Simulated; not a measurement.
# Be2Si: trial inputs, part 2 of 2

The task: vary one input for Be2Si at random, run each variation, and where one fails, undo its changes one group at a time.

DFT PBE, scalar-relativistic, plane waves, PAW for the reference; the trials change it, as their inputs show. The steps go on from the part before.

These settings were drawn at random to show what each does; none of the numbers is a converged property of the crystal.

The input of step 2, to which the differences refer:

```yaml
crystal:
  lattice:
    - [0.0, 2.64, 2.64]
    - [2.64, 0.0, 2.64]
    - [2.64, 2.64, 0.0]
  atoms:
    - { symbol: Be, position: [0.75, 0.75, 0.75] }
    - { symbol: Be, position: [0.25, 0.25, 0.25] }
    - { symbol: Si, position: [0.0, 0.0, 0.0] }
basis:
  ecutwfc: 420
kpoints:
  mp_grid: { grid: [8, 8, 8] }
hamiltonian:
  xc: pbe
scf:
  occupations: { method: gaussian, width: 0.1 }
output:
  forces: true
  stress: true
  eigenvalues: true
```

### 8 Trial 3, with the dispersion correction set back

input.yaml reads:

```yaml
crystal:
  lattice:
    - [0.0, 2.64, 2.64]
    - [2.64, 0.0, 2.64]
    - [2.64, 2.64, 0.0]
  atoms:
    - { symbol: Be, position: [0.75, 0.75, 0.75] }
    - { symbol: Be, position: [0.25, 0.25, 0.25] }
    - { symbol: Si, position: [0.0, 0.0, 0.0] }
basis:
  ecutwfc: 420
kpoints:
  mp_grid: { kspacing: 1.2 }
hamiltonian:
  xc: pbe
scf:
  occupations: { method: gaussian, width: 0.1 }
  convergence: { dr2_threshold: "1e-5 eV" }
  max_iter: 83
output:
  forces: true
  stress: true
  eigenvalues: true
```

Started as:

```
$ dft run input.yaml --threads 1 --pin off --max-ram 1331MiB --backend cpu --events-out ev --progress --plain --runs-dir out
```

Log (excerpt; [...] marks lines left out):

```text
Warning: scf.convergence.dr2_threshold = 1e-5 eV is looser than this run's default, which is 1e-7 eV or tighter. The error in the forces grows as the threshold's square root, so leave the key out unless less accurate forces are enough
Warning: output.stress: scf.convergence.dr2_threshold = 1e-5 eV is looser than the 3e-10 eV advised for a printed stress (1e-10 eV for each atom of the cell: 3). What an SCF threshold leaves in a stress goes as its square root, and in the free energy as the threshold itself, and one [...]
Warning: RAYON_NUM_THREADS=1 ignored (pool sized by the plan → 1); use --threads N
[...]
Pseudopotentials: kind: paw
Pseudopotential: Be, paw, valence charge 2, recommended cutoff 420 eV (normal), Be.paw
Pseudopotential: Si, paw, valence charge 4, recommended cutoff 420 eV (normal), Si.paw
Functional definition: PBE
[...]
Crystal: 3 atoms, lattice volume = 36.799 Å³
Basis set: ecut = 420 eV, 725 PW (Γ), exchange–correlation on 50×50×50 points (8 copies of the dense FFT grid, shifted against one another)
Bands: 8, of which v1, the nominal top of the filled ones, is band 4 counted from 1 (3 counted from 0)
Symmetry: 48 space group operations
Space group: Fm-3m (ITA 225), of the structure as read, at distance tolerance 3.3e-5 Å
k-points: 3 of 8
[...]
SCF iter   1: F=—  HF=-817.899353 eV  |F-HF|=—  |Δ(HF+E_count)|=         —  Δρ=8.73e-3  dr2=3.52e-2  ethr=1.77e-3  ⟨swp⟩=5.0  Hψ=179  notcnv=0
[...]
SCF iter   6: F=-817.892580 eV  HF=-817.892580 eV  |F-HF|=3.28e-9  |Δ(HF+E_count)|=   5.88e-8  Δρ=2.91e-6  dr2=4.74e-9  ethr=1.90e-9  ⟨swp⟩=1.0  Hψ=71  notcnv=0
[...]
SCF converged after 6 iterations
Free energy (F): -817.892580 eV
[...]
E sigma→0 (E₀):  -817.892571 eV
Entropy (-TS):   -0.000017 eV (-0.006 meV/atom)
Fermi energy:    7.524272 eV
[...]
--- Forces (eV/Å), atoms counted from 1 ---
  atom   1  Be    -0.00000000     0.00000000     0.00000000
  atom   2  Be     0.00000000    -0.00000000    -0.00000000
  atom   3  Si    -0.00000000     0.00000000    -0.00000000
[...]
--- Stress (GPa, compression-positive) ---
       11.880504       0.000000       0.000000
        0.000000      11.880504       0.000000
       -0.000000       0.000000      11.880504
  P = ⅓ Tr σ = 11.8805 GPa (118.805 kbar)
--- Band table (eV) ---
  k-point 0: bands = ["-4.6124", "7.8740", "7.8740", "7.8740", "8.2339", "8.2339", "8.2339", "13.5352"]
[...]
```

It took 1.2 s on 1 thread of an x86-64 CPU, shared host; peak memory 0.27 GiB.

The run converges in 6 SCF iterations on 3 irreducible k-points: energy 910 meV per atom above the reference, pressure 11.88 GPa, no gap on the mesh. It warns that the SCF threshold is loose for the forces; that the typed SCF threshold is loose for the stress.

### 9 Trial 4

Changes to input.yaml since step 2:

```diff
@@ -10,3 +10,3 @@
 basis:
-  ecutwfc: 420
+  ecutwfc: "30 Ry"
 kpoints:
@@ -15,2 +15,3 @@
   xc: pbe
+  dispersion: d3bj
 scf:
```

Started as:

```
$ dft run input.yaml --threads 1 --pin off --max-ram 1331MiB --backend cpu --events-out ev --progress --plain --runs-dir out
```

Log (excerpt; [...] marks lines left out):

```text
Warning: basis.ecutwfc = 408.17079368981996 eV is below the records' recommended 420 eV, and the density's cutoff is lower with it unless basis.ecutrho_ratio is high enough to keep the records' density cutoff: compare with a run at a higher cutoff
Warning: RAYON_NUM_THREADS=1 ignored (pool sized by the plan → 1); use --threads N
[...]
Pseudopotentials: kind: paw
Pseudopotential: Be, paw, valence charge 2, recommended cutoff 420 eV (normal), Be.paw
Pseudopotential: Si, paw, valence charge 4, recommended cutoff 420 eV (normal), Si.paw
Functional definition: PBE
[...]
Crystal: 3 atoms, lattice volume = 36.799 Å³
Basis set: ecut = 408.17079368981996 eV, 701 PW (Γ), exchange–correlation on 50×50×50 points (8 copies of the dense FFT grid, shifted against one another)
Bands: 8, of which v1, the nominal top of the filled ones, is band 4 counted from 1 (3 counted from 0)
Symmetry: 48 space group operations
Space group: Fm-3m (ITA 225), of the structure as read, at distance tolerance 3.3e-5 Å
k-points: 29 of 512
[...]
SCF iter   1: F=—  HF=-821.552227 eV  |F-HF|=—  |Δ(HF+E_count)|=         —  Δρ=1.27e-3  dr2=9.68e-4  ethr=1.77e-3  ⟨swp⟩=5.4  Hψ=1904  notcnv=0
[...]
SCF iter   6: F=-821.552852 eV  HF=-821.552852 eV  |F-HF|=3.64e-12  |Δ(HF+E_count)|=  2.19e-10  Δρ=2.40e-7  dr2=1.95e-11  ethr=1.27e-11  ⟨swp⟩=1.0  Hψ=692  notcnv=0
[...]
SCF converged after 6 iterations
Free energy (F): -821.552852 eV
[...]
E sigma→0 (E₀):  -821.551655 eV
Entropy (-TS):   -0.002393 eV (-0.798 meV/atom)
Fermi energy:    7.409940 eV
[...]
--- Forces (eV/Å), atoms counted from 1 ---
  atom   1  Be    -0.00000000     0.00000000     0.00000000
  atom   2  Be    -0.00000000     0.00000000     0.00000000
  atom   3  Si    -0.00000000     0.00000000    -0.00000000
[...]
--- Stress (GPa, compression-positive) ---
       -4.096780       0.000000      -0.000000
       -0.000000      -4.096780       0.000000
       -0.000000       0.000000      -4.096780
  P = ⅓ Tr σ = -4.0968 GPa (-40.968 kbar)
--- Band table (eV; the first three rows and the last of 29) ---
  k-point 0: bands = ["-4.6701", "7.7851", "7.7851", "7.7851", "8.1859", "8.1859", "8.1859", "13.4541"]
[...]
```

It took 2 s on 1 thread of an x86-64 CPU, shared host; peak memory 0.29 GiB.

The run converges in 6 SCF iterations on 29 irreducible k-points: pressure -4.10 GPa, no gap on the mesh. It warns that the cutoff lies under the recommended one.

### 10 Trial 5

Changes to input.yaml since step 2:

```diff
@@ -10,3 +10,4 @@
 basis:
-  ecutwfc: 420
+  ecutwfc: "8 Ha"
+  ecutrho_ratio: 4
 kpoints:
```

Started as:

```
$ dft run input.yaml --threads 1 --pin off --max-ram 1331MiB --backend cpu --events-out ev --progress --plain --runs-dir out
```

Log (excerpt; [...] marks lines left out):

```text
Warning: basis.ecutwfc = 217.691089967904 eV is below the records' recommended 420 eV, and the density's cutoff is lower with it unless basis.ecutrho_ratio is high enough to keep the records' density cutoff: compare with a run at a higher cutoff
Warning: basis.ecutrho_ratio = 4 (ecutrho = 870.764359871616 eV) is below the records' recommended 1680 eV
Warning: RAYON_NUM_THREADS=1 ignored (pool sized by the plan → 1); use --threads N
[...]
Pseudopotentials: kind: paw
Pseudopotential: Be, paw, valence charge 2, recommended cutoff 420 eV (normal), Be.paw
Pseudopotential: Si, paw, valence charge 4, recommended cutoff 420 eV (normal), Si.paw
Functional definition: PBE
[...]
Crystal: 3 atoms, lattice volume = 36.799 Å³
Basis set: ecut = 217.691089967904 eV, 283 PW (Γ), exchange–correlation on 36×36×36 points (8 copies of the dense FFT grid, shifted against one another)
Bands: 8, of which v1, the nominal top of the filled ones, is band 4 counted from 1 (3 counted from 0)
Symmetry: 48 space group operations
Space group: Fm-3m (ITA 225), of the structure as read, at distance tolerance 3.3e-5 Å
k-points: 29 of 512
[...]
SCF iter   1: F=—  HF=-820.434792 eV  |F-HF|=—  |Δ(HF+E_count)|=         —  Δρ=3.03e-3  dr2=1.95e-3  ethr=1.77e-3  ⟨swp⟩=5.3  Hψ=1830  notcnv=0
[...]
SCF iter   6: F=-820.436041 eV  HF=-820.436041 eV  |F-HF|=1.11e-9  |Δ(HF+E_count)|=   1.27e-8  Δρ=2.15e-6  dr2=2.17e-9  ethr=4.22e-10  ⟨swp⟩=1.7  Hψ=734  notcnv=0
[...]
SCF converged after 6 iterations
Free energy (F): -820.436041 eV
[...]
E sigma→0 (E₀):  -820.434857 eV
Entropy (-TS):   -0.002368 eV (-0.789 meV/atom)
Fermi energy:    7.435994 eV
[...]
--- Forces (eV/Å), atoms counted from 1 ---
  atom   1  Be     0.00000000     0.00000000    -0.00000000
  atom   2  Be     0.00000000    -0.00000000     0.00000000
  atom   3  Si    -0.00000000     0.00000000     0.00000000
[...]
--- Stress (GPa, compression-positive) ---
        0.489598       0.000000      -0.000000
        0.000000       0.489598      -0.000000
       -0.000000       0.000000       0.489598
  P = ⅓ Tr σ = 0.4896 GPa (4.896 kbar)
--- Band table (eV; the first three rows and the last of 29) ---
  k-point 0: bands = ["-4.6609", "7.8219", "7.8219", "7.8219", "8.2140", "8.2140", "8.2140", "13.4621"]
[...]
```

It took 1.2 s on 1 thread of an x86-64 CPU, shared host; peak memory 0.27 GiB.

The run converges in 6 SCF iterations on 29 irreducible k-points: energy 62.5 meV per atom above the reference, pressure 0.49 GPa, no gap on the mesh. It warns that the cutoff lies under the recommended one.

### 11 Summary of the trials

This closing draws on all 2 parts.

| trial | keys drawn | first outcome | set back | last run, energy against the reference (per atom) | its CPU time |
| --- | --- | --- | --- | --- | --- |
| 1 | the SCF limits, the k-points | converged | none | -1.04 eV | 0.92 s |
| 2 | the wavefunction cutoff, the k-points | refused | the wavefunction cutoff, the k-points | n/a | 0.11 s |
| 3 | the structure, the dispersion correction, the SCF limits, the k-points | refused | the structure, the dispersion correction | 910 meV | 0.9 s |
| 4 | the dispersion correction, the wavefunction cutoff | converged | none | n/a | 1.7 s |
| 5 | the wavefunction cutoff, the density cutoff | converged | none | 62.5 meV | 1.1 s |

Of the 5 drawn inputs in this table 3 converged at once. Energies (at zero smearing) are compared only where functional, U, dispersion, potentials, charge, fields and number of atoms are the reference's. The inputs are trials, many of them unsound on purpose. Their numbers show the effect of the settings and aren't properties of the material.
